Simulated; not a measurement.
**C2H9FInP: inputs that go wrong**

Aim: try 4 inputs for C2H9FInP as typed, read how each ends, and find what has to change.

The runs use an electronic-structure code, Gaussian basis; the settings change from run to run.

## 1. The relaxed structure

The geometry comes from an earlier relaxation with PBE0-D4 in a triple-zeta def2 set; it is a stationary point, not always the lowest conformer. In takes a core potential in def2 sets; no spin-orbit term is included.

SMILES `[CH3][In-]([CH3])([F])[PH3+]`, 14 atoms, charge 0, spin multiplicity 1.

Atoms are counted from 1 here; the program's logs count them from 0.

Bond lengths: C1–In2 2.142 Å, C1–H6 1.091 Å, C1–H7 1.090 Å, C1–H8 1.091 Å, In2–C3 2.142 Å, In2–F4 2.018 Å, In2–P5 2.819 Å, C3–H9 1.090 Å, C3–H10 1.091 Å, C3–H11 1.091 Å, P5–H12 1.408 Å, P5–H13 1.408 Å, P5–H14 1.416 Å. Angles: In2–C1–H6 110.6°, In2–C1–H7 108.8°, In2–C1–H8 110.8°, H6–C1–H7 108.9°, H6–C1–H8 108.4°, H7–C1–H8 109.3°, C1–In2–C3 139.4°, C1–In2–F4 108.9°, C1–In2–P5 103.2°, C3–In2–F4 108.9°, C3–In2–P5 103.3°, F4–In2–P5 69.9°, In2–C3–H9 108.7°, In2–C3–H10 110.6°, In2–C3–H11 110.8°, H9–C3–H10 108.9°, H9–C3–H11 109.3°, H10–C3–H11 108.4° and more.

## 2. Try 1

in.yaml

```yaml
crystal:
  periodic: [false, false, false]
  atoms:
    - {symbol: C, position_ang: [-1.867914, 1.325253, -0.546558]}
    - {symbol: In, position_ang: [-0.013603, 0.641363, 0.278170]}
    - {symbol: C, position_ang: [0.853598, 0.207010, 2.187527]}
    - {symbol: F, position_ang: [1.466471, 1.015589, -1.042026]}
    - {symbol: P, position_ang: [0.549015, -1.673556, -1.228963]}
    - {symbol: H, position_ang: [-2.170942, 2.265014, -0.082691]}
    - {symbol: H, position_ang: [-1.737538, 1.485332, -1.616994]}
    - {symbol: H, position_ang: [-2.658807, 0.591233, -0.385077]}
    - {symbol: H, position_ang: [1.915720, 0.002406, 2.051486]}
    - {symbol: H, position_ang: [0.740189, 1.055950, 2.863212]}
    - {symbol: H, position_ang: [0.374352, -0.661142, 2.642567]}
    - {symbol: H, position_ang: [1.931587, -1.929580, -1.151334]}
    - {symbol: H, position_ang: [0.491142, -1.337666, -2.595316]}
    - {symbol: H, position_ang: [0.113730, -3.016306, -1.345204]}
basis:
  gaussian: {orbitals: STO-3G, fitting: {mean_field: cc-pVTZ-jkfit}}
hamiltonian: {xc: {name: wB97M-V}}
accuracy: high
output: {forces: true}
```

The run is started by

```bash
dft run in.yaml --threads 4 --pin off --events-out ev --progress --plain --max-ram 11315MiB
```

What it wrote:

```text
Functional definition: wB97M-V
  name "wB97M-V"
  cite "Mardirossian & Head-Gordon, J. Chem. Phys. 144, 214110 (2016) doi:10.1063/1.4952647"
  cite "Becke, J. Chem. Phys. 107, 8554 (1997) doi:10.1063/1.475007"
  cite "Vydrov & Van Voorhis, J. Chem. Phys. 133, 244103 (2010) doi:10.1063/1.3521275"
  # Of w^i u^j: cxij and so on, Table III.
  parameter omega = 0.3/bohr
  parameter cx = 0.15
  parameter cx01 = 1.007
  parameter cx10 = 0.259
  parameter css00 = 0.443
  parameter css04 = -1.437
  parameter css10 = -4.535
  parameter css20 = -3.390
  parameter css43 = 4.278
  parameter cos00 = 1.000
  parameter cos10 = 1.358
  parameter cos20 = 2.924
  parameter cos21 = -8.812
  parameter cos60 = -1.390
  parameter cos61 = 9.142
  parameter b = 6.0
  parameter c = 0.01
  gx(w, u) = 1 - cx + cx01*u + cx10*w
  gss(w, u) = css00 + css04*u^4 + css10*w + css20*w^2 + css43*w^4*u^3
  gos(w, u) = cos00 + cos10*w + (cos20 + cos21*u)*w^2 + (cos60 + cos61*u)*w^6
  exchange = spin_sum(e_x_unif_sr(omega)*gx(b97_w, b97_u_x)) + cx*exact_x_sr(omega) + exact_x_lr(omega)
  correlation = spin_sum(e_c_pw_mod_same_spin*gss(b97_w, b97_u_same))
      + integral(e_c_pw_mod_opposite_spin*gos(b97_w_opposite, b97_u_opposite)) + vv10(b, c)
Error: <dir> the basis set cc-pVTZ-JKFIT has no functions for In
```

It took 0.1 s on 4 threads of AMD EPYC 9R45, shared host.

What is wrong: The program refused the input. The fitting set named has no entry for an element of this molecule. Cure: leave the fitting key out, or name a set that covers all elements and suits the basis.

## 3. Try 2

in.yaml

```yaml
crystal:
  periodic: [false, false, false]
  atoms:
    - {symbol: C, position_ang: [-1.866186, 1.353183, -0.563196]}
    - {symbol: In, position_ang: [-0.008321, 0.680122, 0.301403]}
    - {symbol: C, position_ang: [0.850646, 0.185412, 2.159931]}
    - {symbol: F, position_ang: [1.468414, 1.041075, -1.075051]}
    - {symbol: P, position_ang: [0.581210, -1.667005, -1.261069]}
    - {symbol: H, position_ang: [-2.124965, 2.283740, -0.069871]}
    - {symbol: H, position_ang: [-1.757457, 1.473422, -1.641676]}
    - {symbol: H, position_ang: [-2.638792, 0.565871, -0.430053]}
    - {symbol: H, position_ang: [1.902460, -0.003689, 2.008675]}
    - {symbol: H, position_ang: [0.743540, 1.058448, 2.803168]}
    - {symbol: H, position_ang: [0.395928, -0.696248, 2.577652]}
    - {symbol: H, position_ang: [1.927438, -1.898567, -1.193244]}
    - {symbol: H, position_ang: [0.505106, -1.371071, -2.601854]}
    - {symbol: H, position_ang: [0.138915, -2.961270, -1.376182]}
basis:
  gaussian: {orbitals: def2-TZVPD}
hamiltonian: {xc: {name: HF}}
correlation: {active_space: {window: {electrons: 6, orbitals: 2}}}
```

The command is unchanged.

What it wrote:

```text
Functional definition: HF
  name "HF"
  cite "Fock, Z. Phys. 61, 126 (1930) doi:10.1007/BF01340294"
  parent pbe
  exchange = exact_x
  correlation = 0
2174 factors; integrals over basis functions are off by at most 1.0e-3 eV
mean field evaluation 1: about -19327.0668 eV, gradient 4.9e1 eV
mean field evaluation 2: about -19327.0921 eV, gradient 4.9e1 eV
mean field evaluation 4: about -19332.6552 eV, gradient 5.0e0 eV
mean field evaluation 8: about -19332.7586 eV, gradient 5.4e-1 eV
mean field -19332.75944336 eV, -710.4658053284 hartree, gradient 2.7e-6 eV, S^2 0.000000; 0 other end points of the search recorded, 0 dependent functions left out
reference -19332.75944336 eV, -710.4658053284 hartree; 33, 33 occupied and 261, 261 virtual orbitals, 2174 factors
Error: 6 electrons in 2 orbitals form no window around the highest filled level of the reference
```

Wall time 2.4 s (4 threads of AMD EPYC 9R45, shared host); peak memory 1.1 GiB.

What is wrong: It ended in an error. The active space doesn't fit the electrons. Its coordinates are also moved off the relaxed structure (shortest distance 1.08 Å, against 1.09 Å), and have to be restored too. Fix: choose a window whose electrons and orbitals fit the reference.

## 4. Try 3

in.yaml

```yaml
crystal:
  periodic: [false, false, false]
  atoms:
    - {symbol: C, position_ang: [-1.679473, 1.173672, -0.474034]}
    - {symbol: In, position_ang: [-0.102360, 0.609633, 0.194926]}
    - {symbol: C, position_ang: [1.000395, 0.260614, 2.205557]}
    - {symbol: F, position_ang: [1.273989, 1.016784, -0.993822]}
    - {symbol: P, position_ang: [0.721299, -1.540982, -1.197786]}
    - {symbol: H, position_ang: [-2.240528, 2.430881, 0.074105]}
    - {symbol: H, position_ang: [-1.599019, 1.578524, -1.655343]}
    - {symbol: H, position_ang: [-2.898946, 0.526544, -0.614837]}
    - {symbol: H, position_ang: [1.899527, 0.275986, 1.938164]}
    - {symbol: H, position_ang: [0.600925, 0.836254, 2.744008]}
    - {symbol: H, position_ang: [0.545965, -0.569257, 2.659526]}
    - {symbol: H, position_ang: [2.070122, -2.028132, -0.815078]}
    - {symbol: H, position_ang: [0.664081, -1.493685, -2.484929]}
    - {symbol: H, position_ang: [0.171291, -2.963832, -1.404597]}
basis:
  gaussian: {orbitals: ANO-RCC-VTZP, final_grid: {core_spheres: 1, valence_spheres: 1, degree: 3}}
magnetization: {spin_polarized: true, initial_magnetization: 0}
hamiltonian: {xc: {name: wB97M-V}}
```

Launched as before.

What it wrote:

```text
Functional definition: wB97M-V
  name "wB97M-V"
  cite "Mardirossian & Head-Gordon, J. Chem. Phys. 144, 214110 (2016) doi:10.1063/1.4952647"
  cite "Becke, J. Chem. Phys. 107, 8554 (1997) doi:10.1063/1.475007"
  cite "Vydrov & Van Voorhis, J. Chem. Phys. 133, 244103 (2010) doi:10.1063/1.3521275"
  # Of w^i u^j: cxij and so on, Table III.
  parameter omega = 0.3/bohr
  parameter cx = 0.15
  parameter cx01 = 1.007
  parameter cx10 = 0.259
  parameter css00 = 0.443
  parameter css04 = -1.437
  parameter css10 = -4.535
  parameter css20 = -3.390
  parameter css43 = 4.278
  parameter cos00 = 1.000
  parameter cos10 = 1.358
  parameter cos20 = 2.924
  parameter cos21 = -8.812
  parameter cos60 = -1.390
  parameter cos61 = 9.142
  parameter b = 6.0
  parameter c = 0.01
  gx(w, u) = 1 - cx + cx01*u + cx10*w
  gss(w, u) = css00 + css04*u^4 + css10*w + css20*w^2 + css43*w^4*u^3
  gos(w, u) = cos00 + cos10*w + (cos20 + cos21*u)*w^2 + (cos60 + cos61*u)*w^6
  exchange = spin_sum(e_x_unif_sr(omega)*gx(b97_w, b97_u_x)) + cx*exact_x_sr(omega) + exact_x_lr(omega)
  correlation = spin_sum(e_c_pw_mod_same_spin*gss(b97_w, b97_u_same))
      + integral(e_c_pw_mod_opposite_spin*gos(b97_w_opposite, b97_u_opposite)) + vv10(b, c)
2216 factors; their error is unknown
555 factors; integrals over basis functions are off by at most 1.0e-5 eV
mean field evaluation 1: about -174252.1324 eV, gradient 4.9e1 eV
mean field evaluation 2: about -174253.2553 eV, gradient 5.1e1 eV
mean field evaluation 4: about -174262.1462 eV, gradient 2.1e0 eV
mean field evaluation 8: about -174438.3164 eV, gradient 1.7e2 eV
mean field evaluation 16: about -174499.2295 eV, gradient 5.8e0 eV
Error: SIGTERM received: run cancelled behind 29 evaluations of the mean field
```

It took 91 s on 4 threads of AMD EPYC 9R45, shared host.

What is wrong: The run was stopped at its time limit, after 29 evaluations of the mean field. It gives no final result. Look at the input: basis.gaussian.final_grid.core_spheres is 1; basis.gaussian.final_grid.valence_spheres is 1; basis.gaussian.final_grid.degree is 3. Too few grid points: energies shift and lose rotational invariance. The cure: use a finer grid. Its coordinates are also moved off the relaxed structure.

## 5. Try 4

in.yaml

```yaml
crystal:
  periodic: [false, false, false]
  atoms:
    - {symbol: C, position_ang: [-1.867914, 1.325253, -0.546558]}
    - {symbol: In, position_ang: [-0.013603, 0.641363, 0.278170]}
    - {symbol: C, position_ang: [0.853598, 0.207010, 2.187527]}
    - {symbol: F, position_ang: [1.466471, 1.015589, -1.042026]}
    - {symbol: P, position_ang: [0.549015, -1.673556, -1.228963]}
    - {symbol: H, position_ang: [-2.170942, 2.265014, -0.082691]}
    - {symbol: H, position_ang: [-1.737538, 1.485332, -1.616994]}
    - {symbol: H, position_ang: [-2.658807, 0.591233, -0.385077]}
    - {symbol: H, position_ang: [1.915720, 0.002406, 2.051486]}
    - {symbol: H, position_ang: [0.740189, 1.055950, 2.863212]}
    - {symbol: H, position_ang: [0.374352, -0.661142, 2.642567]}
    - {symbol: H, position_ang: [1.931587, -1.929580, -1.151334]}
    - {symbol: H, position_ang: [0.491142, -1.337666, -2.595316]}
    - {symbol: H, position_ang: [0.113730, -3.016306, -1.345204]}
basis:
  gaussian: {orbitals: def2-SVP, nuclear_model: gaussian}
magnetization: {spin_polarized: true, initial_magnetization: 4}
hamiltonian: {xc: {name: PBEsol}, dispersion: d4, pseudopotentials: {relativity: none}}
```

The command is unchanged.

What it wrote, cut to the lines that bear on the results:

```text
Functional definition: PBEsol
  name "PBEsol"
  cite "Perdew et al., Phys. Rev. Lett. 100, 136406 (2008) doi:10.1103/PhysRevLett.100.136406"
  cite "Perdew, Burke & Ernzerhof, Phys. Rev. Lett. 77, 3865 (1996) doi:10.1103/PhysRevLett.77.3865"
  parent pbesol
[...]
1509 factors; their error is unknown
[...]
mean field -19332.70455569 eV, -710.4637882440 hartree, gradient 3.0e-6 eV, S^2 6.004890; 10 other end points of the search recorded, 0 dependent functions left out
reference -19332.70462095 eV, -710.4637906422 hartree; 35, 31 occupied and 96, 100 virtual orbitals, 1509 factors
Total energy: -19332.80954923 eV, -710.4676466852 hartree
```

Wall time 4 s (4 threads of AMD EPYC 9R45, shared host); peak memory 0.29 GiB.

What is wrong: It ended without an error, which proves nothing about the input. The spin is set far too high for this molecule. It asks for 4 unpaired electrons; the ground state has 0. Its energy belongs to an excited spin state, not the ground state. To mend it, set initial_magnetization back to that of the ground state.

## 6. How the tries ended

```csv
try,level,ended,cause,time
1,wB97M-V/STO-3G,refused,the fitting set named has no entry for an element of this molecule,0.1 s
2,HF/def2-TZVPD,stopped by an error,the active space doesn't fit the electrons,2.4 s
3,wB97M-V/ANO-RCC-VTZP,timeout,the time limit,91 s
4,PBEsol/def2-SVP,converged,the spin is set far too high for this molecule,4 s
```

1 refused, 1 stopped by an error, 1 timeout, 1 converged. A refusal costs next to no computing time. The dangerous case is the input that converges on a wrong geometry, charge, spin, basis or grid: often only a look at the input shows it.
